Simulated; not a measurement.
# CH₇AlN₂: one molecule under many settings

How do the results and run time of CH₇AlN₂ respond when the settings are drawn wide?

Program: an electronic-structure code, Gaussian basis. Level of theory: the settings change from run to run. These are calculated values, not measurements.

## (1) The molecule

The geometry comes from an earlier relaxation with PBE0-D4 in a triple-zeta def2 set; it is a stationary point, not always the lowest conformer.

SMILES `NC[NH][AlH2]`, 11 atoms, charge 0, spin multiplicity 1.

Atoms are counted from 1 here; the program's logs count them from 0.

Bond lengths: N1–C2 1.452 Å, N1–H5 1.013 Å, N1–H6 1.013 Å, C2–N3 1.438 Å, C2–H7 1.098 Å, C2–H8 1.101 Å, N3–Al4 1.770 Å, N3–H9 1.012 Å, Al4–H10 1.585 Å, Al4–H11 1.583 Å. Angles: C2–N1–H5 111.0°, C2–N1–H6 110.3°, H5–N1–H6 108.0°, N1–C2–N3 110.6°, N1–C2–H7 106.6°, N1–C2–H8 114.0°, N3–C2–H7 111.4°, N3–C2–H8 107.5°, H7–C2–H8 106.6°, C2–N3–Al4 128.5°, C2–N3–H9 110.5°, Al4–N3–H9 121.0°, N3–Al4–H10 117.4°, N3–Al4–H11 117.8°, H10–Al4–H11 124.8°.

## (2) PBE/def2-TZVPD

Input file in.yaml:

```yaml
crystal:
  periodic: [false, false, false]
  atoms:
    - {symbol: N, position_ang: [-1.127634, 1.449304, 0.196556]}
    - {symbol: C, position_ang: [0.054131, 0.809619, -0.353246]}
    - {symbol: N, position_ang: [0.521671, -0.229226, 0.523559]}
    - {symbol: Al, position_ang: [0.776400, -1.942619, 0.162112]}
    - {symbol: H, position_ang: [-1.386936, 2.262437, -0.348777]}
    - {symbol: H, position_ang: [-1.910774, 0.806436, 0.190824]}
    - {symbol: H, position_ang: [0.809057, 1.597676, -0.478596]}
    - {symbol: H, position_ang: [-0.100085, 0.359789, -1.346373]}
    - {symbol: H, position_ang: [0.672108, 0.134580, 1.455428]}
    - {symbol: H, position_ang: [0.440749, -2.434803, -1.306216]}
    - {symbol: H, position_ang: [1.316715, -2.870193, 1.325530]}
basis:
  gaussian: {orbitals: def2-TZVPD}
hamiltonian: {xc: {name: PBE}}
output: {forces: true}
```

Command:

```
> dft run in.yaml --threads 2 --pin off --events-out ev --progress --plain --max-ram 4352MiB
```

Standard output:

```text
Functional definition: PBE
  name "PBE"
  cite "Perdew, Burke & Ernzerhof, Phys. Rev. Lett. 77, 3865 (1996) doi:10.1103/PhysRevLett.77.3865"
  parent pbe
  parameter kappa = 0.804
  parameter beta = 0.06672455060314922
  exchange = pbe_x(kappa = kappa, mu = beta*pi^2/3)
  correlation = pbe_c(beta = beta)
1153 factors; their error is unknown
mean field evaluation 1: about -10704.7488 eV, gradient 8.9e1 eV
mean field evaluation 2: about -10585.9170 eV, gradient 2.0e2 eV
mean field evaluation 4: about -10721.0286 eV, gradient 8.1e0 eV
mean field evaluation 8: about -10721.2419 eV, gradient 6.6e-2 eV
mean field evaluation 16: about -10721.2123 eV, gradient 1.4e-4 eV
mean field -10721.21233707 eV, -393.9972862884 hartree, gradient 1.9e-5 eV, S^2 0.000000; 0 other end points of the search recorded, 0 dependent functions left out
the calculation of the forces begins
reference -10721.21239344 eV, -393.9972883601 hartree; 20, 20 occupied and 197, 197 virtual orbitals, 1153 factors
Total energy: -10721.21239344 eV, -393.9972883601 hartree
Atom 0 at    -1.127634     1.449304     0.196556 Å, force     0.073639     0.124586     0.341766 eV/Å
Atom 1 at     0.054131     0.809619    -0.353246 Å, force     0.064241     0.021917    -0.125520 eV/Å
Atom 2 at     0.521671    -0.229226     0.523559 Å, force     0.031587    -0.075418    -0.067793 eV/Å
Atom 3 at     0.776400    -1.942619     0.162112 Å, force     0.044496    -0.302668    -0.051460 eV/Å
Atom 4 at    -1.386936     2.262437    -0.348777 Å, force    -0.122029     0.343189    -0.199516 eV/Å
Atom 5 at    -1.910774     0.806436     0.190824 Å, force    -0.337490    -0.240264     0.006169 eV/Å
Atom 6 at     0.809057     1.597676    -0.478596 Å, force     0.172095     0.199303    -0.036980 eV/Å
Atom 7 at    -0.100085     0.359789    -1.346373 Å, force    -0.013153    -0.118485    -0.238880 eV/Å
Atom 8 at     0.672108     0.134580     1.455428 Å, force     0.071697     0.136364     0.392540 eV/Å
Atom 9 at     0.440749    -2.434803    -1.306216 Å, force    -0.031139    -0.025844    -0.121724 eV/Å
Atom 10 at     1.316715    -2.870193     1.325530 Å, force     0.046056    -0.062680     0.101399 eV/Å
Dipole moment:    -0.101861     0.189424    -0.155364 e Å
```

Run time: 4.2 s. Hardware: 2 threads of Arm Neoverse V1, shared host.

Largest force 0.422 eV/Å, dipole 1.27 D.

## (3) r2SCAN50/6-31++G**

This run has atoms shaken by 0.08 Å, a grid of angular degree 11, D3(BJ) with three-body dispersion.

Input file in.yaml:

```yaml
crystal:
  periodic: [false, false, false]
  atoms:
    - {symbol: N, position_ang: [-1.174317, 1.483258, 0.292616]}
    - {symbol: C, position_ang: [0.193190, 0.852898, -0.433228]}
    - {symbol: N, position_ang: [0.497220, -0.221640, 0.618806]}
    - {symbol: Al, position_ang: [0.767043, -1.860940, -0.014375]}
    - {symbol: H, position_ang: [-1.439246, 2.263088, -0.258169]}
    - {symbol: H, position_ang: [-1.781137, 0.910765, 0.132470]}
    - {symbol: H, position_ang: [0.661908, 1.637532, -0.508079]}
    - {symbol: H, position_ang: [-0.080017, 0.357879, -1.320262]}
    - {symbol: H, position_ang: [0.627229, 0.154803, 1.537303]}
    - {symbol: H, position_ang: [0.445624, -2.368287, -1.203529]}
    - {symbol: H, position_ang: [1.364284, -2.720195, 1.401513]}
basis:
  gaussian: {orbitals: "6-31++G**", final_grid: {core_spheres: 5, valence_spheres: 4, degree: 11}}
hamiltonian: {xc: {name: r2SCAN50}, dispersion: d3bjatm}
output: {forces: true}
```

Launched as before.

Standard output:

```text
Functional definition: r2SCAN50
  name "r2SCAN50"
  cite "Bursch, Neugebauer, Ehlert & Grimme, J. Chem. Phys. 156, 134105 (2022) doi:10.1063/5.0086040"
  cite "Furness, Kaplan, Ning, Perdew & Sun, J. Phys. Chem. Lett. 11, 8208 (2020) doi:10.1021/acs.jpclett.0c02405"
  cite "Furness, Kaplan, Ning, Perdew & Sun, J. Phys. Chem. Lett. 11, 9248 (2020) doi:10.1021/acs.jpclett.0c03077"
  parent r2scan
  parameter a = 0.5
  parameter k0 = 0.174
  parameter k1 = 0.065
  parameter a1 = 4.9479
  exchange = (1 - a)*r2scan_x(k0 = k0, k1 = k1, a1 = a1) + a*exact_x
  correlation = r2scan_c
1095 factors; integrals over basis functions are off by at most 1.1e-3 eV
mean field evaluation 1: about -10712.1725 eV, gradient 6.1e1 eV
mean field evaluation 2: about -10708.8728 eV, gradient 7.0e1 eV
mean field evaluation 4: about -10719.9361 eV, gradient 3.3e0 eV
mean field evaluation 8: about -10720.3606 eV, gradient 2.1e-1 eV
mean field evaluation 16: about -10720.3605 eV, gradient 5.9e-5 eV
mean field -10720.36053505 eV, -393.9659831417 hartree, gradient 6.5e-5 eV, S^2 0.000000; 0 other end points of the search recorded, 0 dependent functions left out
the calculation of the forces begins
reference -10720.36055758 eV, -393.9659839698 hartree; 20, 20 occupied and 102, 102 virtual orbitals, 1095 factors
Total energy: -10720.42870054 eV, -393.9684881774 hartree
Atom 0 at    -1.174317     1.483258     0.292616 Å, force    11.341962     6.957108     0.007906 eV/Å
Atom 1 at     0.193190     0.852898    -0.433228 Å, force    -9.381994    -8.083500     6.800961 eV/Å
Atom 2 at     0.497220    -0.221640     0.618806 Å, force     0.631258     1.886333    -3.641550 eV/Å
Atom 3 at     0.767043    -1.860940    -0.014375 Å, force     2.171741     0.984480     7.853078 eV/Å
Atom 4 at    -1.439246     2.263088    -0.258169 Å, force    -0.077829     1.124880    -0.268996 eV/Å
Atom 5 at    -1.781137     0.910765     0.132470 Å, force    -8.999075    -8.891874    -1.876861 eV/Å
Atom 6 at     0.661908     1.637532    -0.508079 Å, force     6.256098     7.646992    -0.783660 eV/Å
Atom 7 at    -0.080017     0.357879    -1.320262 Å, force    -0.048065    -0.311880    -1.184450 eV/Å
Atom 8 at     0.627229     0.154803     1.537303 Å, force    -0.026410     0.058609    -0.096663 eV/Å
Atom 9 at     0.445624    -2.368287    -1.203529 Å, force    -1.313330    -1.824673    -5.166286 eV/Å
Atom 10 at     1.364284    -2.720195     1.401513 Å, force    -0.554356     0.453526    -1.643478 eV/Å
Dipole moment:    -0.036801     0.155846    -0.642002 e Å
```

Run time: 2.7 s. Hardware: 2 threads of Arm Neoverse V1, shared host.

Largest force 14.129 eV/Å, dipole 3.18 D.

## (4) r2SCANh/cc-pVTZ

Options: coordinates scaled by 1.12, D4 dispersion.

Input file in.yaml:

```yaml
crystal:
  periodic: [false, false, false]
  atoms:
    - {symbol: N, position_ang: [-1.262950, 1.623220, 0.220143]}
    - {symbol: C, position_ang: [0.060627, 0.906774, -0.395636]}
    - {symbol: N, position_ang: [0.584272, -0.256733, 0.586386]}
    - {symbol: Al, position_ang: [0.869568, -2.175734, 0.181565]}
    - {symbol: H, position_ang: [-1.553368, 2.533930, -0.390630]}
    - {symbol: H, position_ang: [-2.140067, 0.903209, 0.213722]}
    - {symbol: H, position_ang: [0.906144, 1.789397, -0.536028]}
    - {symbol: H, position_ang: [-0.112095, 0.402964, -1.507937]}
    - {symbol: H, position_ang: [0.752761, 0.150729, 1.630079]}
    - {symbol: H, position_ang: [0.493638, -2.726979, -1.462962]}
    - {symbol: H, position_ang: [1.474721, -3.214616, 1.484593]}
basis:
  gaussian: {orbitals: cc-pVTZ}
hamiltonian: {xc: {name: r2SCANh}, dispersion: d4}
output: {forces: true}
```

Same command.

Standard output:

```text
Functional definition: r2SCANh
  name "r2SCANh"
  cite "Bursch, Neugebauer, Ehlert & Grimme, J. Chem. Phys. 156, 134105 (2022) doi:10.1063/5.0086040"
  cite "Furness, Kaplan, Ning, Perdew & Sun, J. Phys. Chem. Lett. 11, 8208 (2020) doi:10.1021/acs.jpclett.0c02405"
  cite "Furness, Kaplan, Ning, Perdew & Sun, J. Phys. Chem. Lett. 11, 9248 (2020) doi:10.1021/acs.jpclett.0c03077"
  parent r2scan
  parameter a = 0.1
  parameter k0 = 0.174
  parameter k1 = 0.065
  parameter a1 = 4.9479
  exchange = (1 - a)*r2scan_x(k0 = k0, k1 = k1, a1 = a1) + a*exact_x
  correlation = r2scan_c
1207 factors; their error is unknown
mean field evaluation 1: about -10714.4361 eV, gradient 6.7e1 eV
mean field evaluation 2: about -10666.7889 eV, gradient 1.3e2 eV
mean field evaluation 4: about -10723.4225 eV, gradient 1.5e1 eV
mean field evaluation 8: about -10723.8563 eV, gradient 1.7e-1 eV
mean field evaluation 16: about -10723.8424 eV, gradient 2.9e-4 eV
mean field -10723.84243167 eV, -394.0939404824 hartree, gradient 2.1e-5 eV, S^2 0.000000; 0 other end points of the search recorded, 0 dependent functions left out
the calculation of the forces begins
reference -10723.84244622 eV, -394.0939410171 hartree; 20, 20 occupied and 202, 202 virtual orbitals, 1207 factors
Total energy: -10723.88984685 eV, -394.0956829582 hartree
Atom 0 at    -1.262950     1.623220     0.220143 Å, force    -0.565313    -0.827627    -2.152454 eV/Å
Atom 1 at     0.060627     0.906774    -0.395636 Å, force     0.019470    -0.204766    -0.109152 eV/Å
Atom 2 at     0.584272    -0.256733     0.586386 Å, force    -0.362331     1.058651     0.442057 eV/Å
Atom 3 at     0.869568    -2.175734     0.181565 Å, force    -0.302584     1.532627     0.234016 eV/Å
Atom 4 at    -1.553368     2.533930    -0.390630 Å, force     0.991405    -3.190864     1.598725 eV/Å
Atom 5 at    -2.140067     0.903209     0.213722 Å, force     2.940315     2.257679    -0.393291 eV/Å
Atom 6 at     0.906144     1.789397    -0.536028 Å, force    -2.268196    -2.269040     0.581166 eV/Å
Atom 7 at    -0.112095     0.402964    -1.507937 Å, force     0.402600     1.133192     2.972678 eV/Å
Atom 8 at     0.752761     0.150729     1.630079 Å, force    -0.622325    -1.228801    -3.544522 eV/Å
Atom 9 at     0.493638    -2.726979    -1.462962 Å, force     0.400047     0.603684     1.725789 eV/Å
Atom 10 at     1.474721    -3.214616     1.484593 Å, force    -0.633088     1.135265    -1.355012 eV/Å
Dipole moment:    -0.074853     0.097826    -0.166051 e Å
```

Run time: 8 s. Hardware: 2 threads of Arm Neoverse V1, shared host; peak memory 0.54 GiB.

Largest force 3.803 eV/Å, dipole 0.99 D.

## (5) r2SCAN50/aug-pcseg-2

This run has a point charge of -1.00 e beside it.

Input file in.yaml:

```yaml
crystal:
  periodic: [false, false, false]
  atoms:
    - {symbol: N, position_ang: [-1.127634, 1.449304, 0.196556]}
    - {symbol: C, position_ang: [0.054131, 0.809619, -0.353246]}
    - {symbol: N, position_ang: [0.521671, -0.229226, 0.523559]}
    - {symbol: Al, position_ang: [0.776400, -1.942619, 0.162112]}
    - {symbol: H, position_ang: [-1.386936, 2.262437, -0.348777]}
    - {symbol: H, position_ang: [-1.910774, 0.806436, 0.190824]}
    - {symbol: H, position_ang: [0.809057, 1.597676, -0.478596]}
    - {symbol: H, position_ang: [-0.100085, 0.359789, -1.346373]}
    - {symbol: H, position_ang: [0.672108, 0.134580, 1.455428]}
    - {symbol: H, position_ang: [0.440749, -2.434803, -1.306216]}
    - {symbol: H, position_ang: [1.316715, -2.870193, 1.325530]}
basis:
  gaussian: {orbitals: aug-pcseg-2, point_charges: [{charge: -1.00, position_ang: [4.126, 0.515, 0.150]}]}
hamiltonian: {xc: {name: r2SCAN50}}
```

Launched as before.

Standard output:

```text
Functional definition: r2SCAN50
  name "r2SCAN50"
  cite "Bursch, Neugebauer, Ehlert & Grimme, J. Chem. Phys. 156, 134105 (2022) doi:10.1063/5.0086040"
  cite "Furness, Kaplan, Ning, Perdew & Sun, J. Phys. Chem. Lett. 11, 8208 (2020) doi:10.1021/acs.jpclett.0c02405"
  cite "Furness, Kaplan, Ning, Perdew & Sun, J. Phys. Chem. Lett. 11, 9248 (2020) doi:10.1021/acs.jpclett.0c03077"
  parent r2scan
  parameter a = 0.5
  parameter k0 = 0.174
  parameter k1 = 0.065
  parameter a1 = 4.9479
  exchange = (1 - a)*r2scan_x(k0 = k0, k1 = k1, a1 = a1) + a*exact_x
  correlation = r2scan_c
1431 factors; their error is unknown
mean field evaluation 1: about -10718.1681 eV, gradient 6.2e1 eV
mean field evaluation 2: about -10713.7303 eV, gradient 7.4e1 eV
mean field evaluation 4: about -10726.0266 eV, gradient 3.9e0 eV
mean field evaluation 8: about -10726.0558 eV, gradient 2.9e-2 eV
mean field evaluation 16: about -10726.1463 eV, gradient 5.6e-5 eV
mean field -10726.14630750 eV, -394.1786063577 hartree, gradient 1.1e-5 eV, S^2 0.000000; 0 other end points of the search recorded, 0 dependent functions left out
reference -10726.14632221 eV, -394.1786068980 hartree; 20, 20 occupied and 329, 329 virtual orbitals, 1431 factors
Total energy: -10726.14632221 eV, -394.1786068980 hartree
```

Run time: 16 s. Hardware: 2 threads of Arm Neoverse V1, shared host; peak memory 0.82 GiB.

[end of part 1 of 2]
